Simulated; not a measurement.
**Ge₂NH (singlet): one geometry, many settings at a displaced geometry (v2)**

Aim: run Ge₂NH (singlet) at one geometry under a spread of methods and options, and see what each costs and gives.

Method: the settings change from run to run; program: unnamed code, Gaussian basis.

34 further runs of the same task are left out: 25 that didn't finish, 9 set aside as unsound or not needed.

### Step 1. The geometry

The geometry is a PBE0/def2-TZVP stationary point (not a proven minimum) with its atoms shifted at random (size 0.100 Å). No spin-orbit coupling is included. The filled d shell of Ge may be among the frozen orbitals whatever the setting's name suggests; the logs give the count.

4 atoms, charge 0, spin multiplicity 1.

Atoms are counted from 1 here; the program's logs count them from 0.

Bond lengths: Ge1–N2 1.673 Å, N2–Ge3 1.834 Å, Ge3–H4 1.553 Å. Angles: Ge1–N2–Ge3 165.8°, N2–Ge3–H4 94.2°.

### Step 2. CCSD on RHF/cc-pVDZ

File in.yaml:

```yaml
crystal:
  periodic: [false, false, false]
  atoms:
    - {symbol: Ge, position_ang: [0.064605, -0.376343, 2.227250]}
    - {symbol: N, position_ang: [-0.100563, -0.236149, 0.568723]}
    - {symbol: Ge, position_ang: [-0.023657, -0.455140, -1.250256]}
    - {symbol: H, position_ang: [0.059615, 1.067632, -1.545717]}
basis:
  gaussian: {orbitals: cc-pVDZ, point_charges: [{charge: 0.50, position_ang: [3.678, 0.589, -0.232]}]}
magnetization: {spin_polarized: false}
correlation: {method: ccsd, electrons: valence, diis_vectors: 4}
scf: {omitted_lower_state_checks: [cluster_reference]}
```

Run with:

```
$ dft run in.yaml --threads 1 --pin off --events-out ev --progress --plain --max-ram 2393MiB
```

Standard output:

```text
Functional definition: HF
  name "HF"
  cite "Fock, Z. Phys. 61, 126 (1930) doi:10.1007/BF01340294"
  parent pbe
  exchange = exact_x
  correlation = 0
these checks for a lower state are left out or cut short: cluster_reference
836 factors; integrals over basis functions are off by at most 1.1e-3 eV
mean field evaluation 1: about -114437.6271 eV, gradient 4.2e1 eV
mean field evaluation 2: about -114437.6353 eV, gradient 4.2e1 eV
mean field evaluation 4: about -114441.9585 eV, gradient 3.3e0 eV
mean field evaluation 8: about -114442.0109 eV, gradient 5.8e-4 eV
mean field -114442.01091314 eV, -4205.6663294767 hartree, gradient 1.4e-6 eV, S^2 0.000000; 1 other end points of the search recorded, 0 dependent functions left out; unrestricted orbitals would lower it
19 core orbitals not correlated: weight in the atoms' cores, before any rotation towards them, 1.000 or more for the frozen orbitals, at most 0.000 for the correlated occupied ones
reference -114442.01091314 eV, -4205.6663294767 hartree; 17, 17 occupied and 37, 37 virtual orbitals, 836 factors
second order -9.88886517 eV of doubles, -0.00000000 eV of singles
cycle   1  -9.70122755 eV  change    1.9e-1 eV  update   1.5e-1
cycle   2  -10.20039196 eV  change   -5.0e-1 eV  update   6.0e-2
cycle   3  -10.37922883 eV  change   -1.8e-1 eV  update   3.0e-2
cycle   4  -10.36860355 eV  change    1.1e-2 eV  update   8.6e-3
cycle   5  -10.37220165 eV  change   -3.6e-3 eV  update   4.0e-3
cycle   6  -10.37265808 eV  change   -4.6e-4 eV  update   1.3e-3
cycle   7  -10.37130222 eV  change    1.4e-3 eV  update   6.5e-4
cycle   8  -10.37203923 eV  change   -7.4e-4 eV  update   3.3e-4
cycle   9  -10.37182968 eV  change    2.1e-4 eV  update   1.5e-4
cycle  10  -10.37190949 eV  change   -8.0e-5 eV  update   8.4e-5
cycle  11  -10.37201684 eV  change   -1.1e-4 eV  update   3.9e-5
cycle  12  -10.37202591 eV  change   -9.1e-6 eV  update   2.0e-5
cycle  13  -10.37205787 eV  change   -3.2e-5 eV  update   7.4e-6
WARN: the results are in doubt because among natural orbitals full CI differs from the method by -0.093 eV
Total energy: -114452.38297100 eV, -4206.0474955728 hartree
In doubt: among natural orbitals full CI differs from the method by -0.093 eV
Checks for a lower state left out: cluster_reference
```

Run time: 13 s. Hardware: 1 thread of Intel Xeon at 2.50GHz, shared host.

From the report: correlation -10.3721 eV; T1 0.017; largest double amplitude 0.07. Mind the lines of doubt at the end of the log.

### Step 3. CCSD on RHF/def2-SVP

File in.yaml:

```yaml
crystal:
  periodic: [false, false, false]
  atoms:
    - {symbol: Ge, position_ang: [0.064605, -0.376343, 2.227250]}
    - {symbol: N, position_ang: [-0.100563, -0.236149, 0.568723]}
    - {symbol: Ge, position_ang: [-0.023657, -0.455140, -1.250256]}
    - {symbol: H, position_ang: [0.059615, 1.067632, -1.545717]}
basis:
  gaussian: {orbitals: def2-SVP}
magnetization: {spin_polarized: false}
correlation: {method: ccsd, electrons: outside_noble_gas}
output: {forces: true}
```

Same command.

Standard output:

```text
Functional definition: HF
  name "HF"
  cite "Fock, Z. Phys. 61, 126 (1930) doi:10.1007/BF01340294"
  parent pbe
  exchange = exact_x
  correlation = 0
823 factors; integrals over basis functions are off by at most 1.4e-3 eV
mean field evaluation 1: about -114423.8734 eV, gradient 4.2e1 eV
mean field evaluation 2: about -114423.8916 eV, gradient 4.2e1 eV
mean field evaluation 4: about -114428.1198 eV, gradient 3.5e0 eV
mean field evaluation 8: about -114428.1748 eV, gradient 9.0e-2 eV
mean field evaluation 16: about -114428.1447 eV, gradient 1.1e0 eV
mean field -114428.17496091 eV, -4205.1578676106 hartree, gradient 7.4e-6 eV, S^2 0.000000; 0 other end points of the search recorded, 0 dependent functions left out; unrestricted orbitals would lower it
29 core orbitals not correlated: weight in the atoms' cores, before any rotation towards them, 0.996 or more for the frozen orbitals, at most 0.004 for the correlated occupied ones
reference -114428.17496091 eV, -4205.1578676106 hartree; 7, 7 occupied and 47, 47 virtual orbitals, 823 factors
second order -8.89643674 eV of doubles, -0.00000000 eV of singles
cycle   1  -8.77019322 eV  change    1.3e-1 eV  update   1.5e-1
cycle   2  -9.23844889 eV  change   -4.7e-1 eV  update   5.9e-2
cycle   3  -9.41044263 eV  change   -1.7e-1 eV  update   3.0e-2
cycle   4  -9.40027961 eV  change    1.0e-2 eV  update   8.3e-3
cycle   5  -9.40419793 eV  change   -3.9e-3 eV  update   3.9e-3
cycle   6  -9.40446705 eV  change   -2.7e-4 eV  update   1.2e-3
cycle   7  -9.40382185 eV  change    6.5e-4 eV  update   5.9e-4
cycle   8  -9.40395105 eV  change   -1.3e-4 eV  update   2.2e-4
cycle   9  -9.40392526 eV  change    2.6e-5 eV  update   8.9e-5
cycle  10  -9.40388677 eV  change    3.8e-5 eV  update   4.5e-5
cycle  11  -9.40391261 eV  change   -2.6e-5 eV  update   2.0e-5
cycle  12  -9.40391698 eV  change   -4.4e-6 eV  update   7.7e-6
cycle  13  -9.40392248 eV  change   -5.5e-6 eV  update   4.1e-6
cycle  14  -9.40392479 eV  change   -2.3e-6 eV  update   1.2e-6
WARN: the results are in doubt because among natural orbitals full CI differs from the method by -0.095 eV
the calculation of the forces begins
Total energy: -114437.57888569 eV, -4205.5034554722 hartree
Atom 0 at     0.064605    -0.376343     2.227250 Å, force     0.008737    -0.004623     0.434856 eV/Å
Atom 1 at    -0.100563    -0.236149     0.568723 Å, force     0.006713    -0.098927    -0.178089 eV/Å
Atom 2 at    -0.023657    -0.455140    -1.250256 Å, force    -0.056295    -0.582804     0.002025 eV/Å
Atom 3 at     0.059615     1.067632    -1.545717 Å, force     0.040845     0.686354    -0.258792 eV/Å
Dipole moment:     0.039643    -0.032553     0.245874 e Å
In doubt: among natural orbitals full CI differs from the method by -0.095 eV
```

Wall time 22 s (1 thread of Intel Xeon at 2.50GHz, shared host).

From the report: correlation -9.4039 eV; T1 0.026; largest double amplitude 0.07. Mind the lines of doubt at the end of the log.

### Step 4. MP2 on RHF/def2-mTZVP

in.yaml: that of step 3 with these lines changed.

```diff
@@ -8,5 +8,5 @@
 basis:
-  gaussian: {orbitals: def2-SVP}
+  gaussian: {orbitals: def2-mTZVP, fitting: {mean_field: def2-universal-jkfit}}
 magnetization: {spin_polarized: false}
-correlation: {method: ccsd, electrons: outside_noble_gas}
+correlation: {method: mp2, electrons: outside_noble_gas}
 output: {forces: true}
```

Same command.

Standard output:

```text
Functional definition: HF
  name "HF"
  cite "Fock, Z. Phys. 61, 126 (1930) doi:10.1007/BF01340294"
  parent pbe
  exchange = exact_x
  correlation = 0
627 factors; integrals over basis functions are off by at most 6.6e-1 eV
mean field evaluation 1: about -114439.1275 eV, gradient 4.6e1 eV
mean field evaluation 2: about -114436.9057 eV, gradient 5.5e1 eV
mean field evaluation 4: about -114444.0613 eV, gradient 1.5e0 eV
mean field evaluation 8: about -114444.0669 eV, gradient 2.1e-6 eV
mean field -114444.06685634 eV, -4205.7418839959 hartree, gradient 2.1e-6 eV, S^2 0.000000; 1 other end points of the search recorded, 0 dependent functions left out; unrestricted orbitals would lower it
29 core orbitals not correlated: weight in the atoms' cores, before any rotation towards them, 0.996 or more for the frozen orbitals, at most 0.005 for the correlated occupied ones
reference -114444.06685634 eV, -4205.7418839959 hartree; 7, 7 occupied and 58, 58 virtual orbitals, 627 factors
second order -9.09652884 eV of doubles, -0.00000000 eV of singles
the calculation of the forces begins
mean field evaluation 16: about -114444.0669 eV, gradient 2.1e-6 eV
Total energy: -114453.16338519 eV, -4206.0761752651 hartree
Atom 0 at     0.064605    -0.376343     2.227250 Å, force     0.109121    -0.087075     1.472492 eV/Å
Atom 1 at    -0.100563    -0.236149     0.568723 Å, force    -0.105562     0.076293    -0.817006 eV/Å
Atom 2 at    -0.023657    -0.455140    -1.250256 Å, force    -0.043830    -0.714052    -0.448428 eV/Å
Atom 3 at     0.059615     1.067632    -1.545717 Å, force     0.040271     0.724835    -0.207057 eV/Å
Dipole moment:     0.041065    -0.027618     0.192293 e Å
```

It took 14 s on 1 thread of Intel Xeon at 2.50GHz, shared host.

### Step 5. CCSD(T) on RHF/cc-pVDZ

in.yaml: that of step 4 with these lines changed.

```diff
@@ -8,5 +8,6 @@
 basis:
-  gaussian: {orbitals: def2-mTZVP, fitting: {mean_field: def2-universal-jkfit}}
+  gaussian: {orbitals: cc-pVDZ}
 magnetization: {spin_polarized: false}
-correlation: {method: mp2, electrons: outside_noble_gas}
+correlation: {method: ccsd_t, electrons: valence, diis_vectors: 2}
+scf: {omitted_lower_state_checks: [cluster_reference]}
 output: {forces: true}
```

The command is unchanged.

Standard output:

```text
Functional definition: HF
  name "HF"
  cite "Fock, Z. Phys. 61, 126 (1930) doi:10.1007/BF01340294"
  parent pbe
  exchange = exact_x
  correlation = 0
these checks for a lower state are left out or cut short: cluster_reference
836 factors; integrals over basis functions are off by at most 1.1e-3 eV
mean field evaluation 1: about -114437.7533 eV, gradient 4.2e1 eV
mean field evaluation 2: about -114437.7613 eV, gradient 4.2e1 eV
mean field evaluation 4: about -114441.9732 eV, gradient 3.3e0 eV
mean field evaluation 8: about -114442.0265 eV, gradient 8.9e-4 eV
mean field -114442.02651986 eV, -4205.6669030133 hartree, gradient 1.8e-6 eV, S^2 0.000000; 1 other end points of the search recorded, 0 dependent functions left out; unrestricted orbitals would lower it
19 core orbitals not correlated: weight in the atoms' cores, before any rotation towards them, 1.000 or more for the frozen orbitals, at most 0.000 for the correlated occupied ones
reference -114442.02651986 eV, -4205.6669030133 hartree; 17, 17 occupied and 37, 37 virtual orbitals, 836 factors
second order -9.90762011 eV of doubles, -0.00000000 eV of singles
cycle   1  -9.70274881 eV  change    2.0e-1 eV  update   1.5e-1
cycle   2  -10.20530953 eV  change   -5.0e-1 eV  update   6.1e-2
cycle   3  -10.38626005 eV  change   -1.8e-1 eV  update   3.0e-2
cycle   4  -10.36832403 eV  change    1.8e-2 eV  update   8.6e-3
cycle   5  -10.38677334 eV  change   -1.8e-2 eV  update   4.1e-3
cycle   6  -10.38141242 eV  change    5.4e-3 eV  update   2.0e-3
cycle   7  -10.38075666 eV  change    6.6e-4 eV  update   8.5e-4
cycle   8  -10.38003356 eV  change    7.2e-4 eV  update   5.0e-4
cycle   9  -10.37936718 eV  change    6.7e-4 eV  update   2.4e-4
cycle  10  -10.37941899 eV  change   -5.2e-5 eV  update   1.2e-4
cycle  11  -10.37928568 eV  change    1.3e-4 eV  update   6.4e-5
cycle  12  -10.37930006 eV  change   -1.4e-5 eV  update   3.1e-5
cycle  13  -10.37929954 eV  change    5.2e-7 eV  update   1.7e-5
cycle  14  -10.37931342 eV  change   -1.4e-5 eV  update   9.5e-6
cycle  15  -10.37931339 eV  change    2.4e-8 eV  update   5.2e-6
cycle  16  -10.37931873 eV  change   -5.3e-6 eV  update   3.4e-6
perturbative correction -0.53091885 eV, -0.0195109079 hartree
the calculation of the forces begins
mean field evaluation 16: about -114442.0265 eV, gradient 1.8e-6 eV
Total energy: -114452.93675744 eV, -4206.0678468492 hartree
Atom 0 at     0.064605    -0.376343     2.227250 Å, force     0.088796    -0.073296     1.230025 eV/Å
Atom 1 at    -0.100563    -0.236149     0.568723 Å, force    -0.088035     0.037395    -0.619245 eV/Å
Atom 2 at    -0.023657    -0.455140    -1.250256 Å, force    -0.041334    -0.670732    -0.376364 eV/Å
Atom 3 at     0.059615     1.067632    -1.545717 Å, force     0.040572     0.706634    -0.234417 eV/Å
Dipole moment:     0.033733    -0.037020     0.197433 e Å
Checks for a lower state left out: cluster_reference
```

Wall time 45 s (1 thread of Intel Xeon at 2.50GHz, shared host); peak memory 0.26 GiB.

From the report: correlation -10.9102 eV; T1 0.017; largest double amplitude 0.07.

### Step 6. HF/cc-pVDZ

in.yaml: that of step 5 with these lines changed.

```diff
@@ -10,4 +10,3 @@
 magnetization: {spin_polarized: false}
-correlation: {method: ccsd_t, electrons: valence, diis_vectors: 2}
-scf: {omitted_lower_state_checks: [cluster_reference]}
-output: {forces: true}
+hamiltonian: {xc: hf}
+output: {orbitals: {seedname: orbitals}}
```

The command is unchanged.

Standard output:

```text
Functional definition: HF
  name "HF"
  cite "Fock, Z. Phys. 61, 126 (1930) doi:10.1007/BF01340294"
  parent pbe
  exchange = exact_x
  correlation = 0
836 factors; integrals over basis functions are off by at most 1.1e-3 eV
mean field evaluation 1: about -114437.7533 eV, gradient 4.2e1 eV
mean field evaluation 2: about -114437.7613 eV, gradient 4.2e1 eV
mean field evaluation 4: about -114441.9732 eV, gradient 3.3e0 eV
mean field evaluation 8: about -114442.0265 eV, gradient 8.9e-4 eV
mean field evaluation 16: about -114431.7733 eV, gradient 6.5e0 eV
mean field -114442.02651986 eV, -4205.6669030133 hartree, gradient 1.5e-5 eV, S^2 0.000000; 0 other end points of the search recorded, 0 dependent functions left out
reference -114442.02651986 eV, -4205.6669030133 hartree; 36, 36 occupied and 37, 37 virtual orbitals, 836 factors
Total energy: -114442.02651986 eV, -4205.6669030133 hartree
```

Wall time 7.5 s (1 thread of Intel Xeon at 2.50GHz, shared host).

### Step 7. All runs side by side

 † marks a result that the program doubts.

```csv
level,correlated,functions,energy (eV),time
CCSD on RHF/cc-pVDZ (beside a point charge) †,valence,73,-114452.3830,13 s
CCSD on RHF/def2-SVP †,outside noble gas,83,-114437.5789,22 s
MP2 on RHF/def2-mTZVP,outside noble gas,94,-114453.1634,14 s
CCSD(T) on RHF/cc-pVDZ,valence,73,-114452.9368,45 s
HF/cc-pVDZ,,73,-114442.0265,7.5 s
```

### Step 8. Results

```
quantity                         value
    runs                             5
quickest             HF/cc-pVDZ, 7.5 s
 slowest  CCSD(T) on RHF/cc-pVDZ, 45 s
```

Total energies in different bases, with other cores or another treatment of relativity can't be set against each other. CCSD(T) on RHF/cc-pVDZ took 6 times as long as HF/cc-pVDZ; the jobs differ in more than the method.
